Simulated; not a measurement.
# S in [Ne] 3s2 3p4: an all-electron calculation

Aim: the levels, the sizes of the orbitals and the parts of the energy of neutral sulfur.

Method: scalar-relativistic Kohn-Sham, XLYP, spin-polarised, spherical densities, point nucleus; open shells are filled with parallel spins first. Code: a radial shooting solver on a logarithmic mesh, Libxc functionals.

## Step 1: Starting point

```
element       : sulfur (Z = 16)
charge        : 0
electrons     : 16
configuration : [Ne] 3s2 3p4
```

The outer shells:

S
```
[Ne] core
3s [↑↓]
3p [↑↓][↑ ][↑ ]
```

## Step 2: The calculation

The run's settings:

```text
Z 16
configuration [Ne] 3s2 3p4 4s0 3d0
relativity scalar-relativistic
functional xlyp
spin polarised
nucleus point
c 137.035999084
```

**Question.** What will this run give?

The runs gave:

```
                        quantity                     value
                    total energy        -399.38813 hartree
exchange-correlation share of it                    6.47 %
                            −T/E                    1.0039
          highest occupied level        3p down, -5.969 eV
    most extended occupied level  3p down, <r> = 2.14 bohr
 radius at density 0.001 e/bohr³                 4.09 bohr
    maxima of the radial density                         3
         ionisation energy, NIST          10.360 (exp.) eV
```

What this shows: The radial density shows 3 maxima for 3 occupied principal shells. Relativity lifts −T/E to 1.004. Minus the highest eigenvalue, 5.969 eV, is 58 % of the tabulated ionisation energy (10.360 eV); the potential of a semilocal functional falls off too fast, so its top eigenvalue is too shallow. Open shells are spherical and high-spin; term and fine-structure splittings are not resolved.

**Sources of the measured values.**

From NIST: ionisation energy of S 10.36 eV.

The run behind this needed 0.2 s on one thread (processor not recorded).
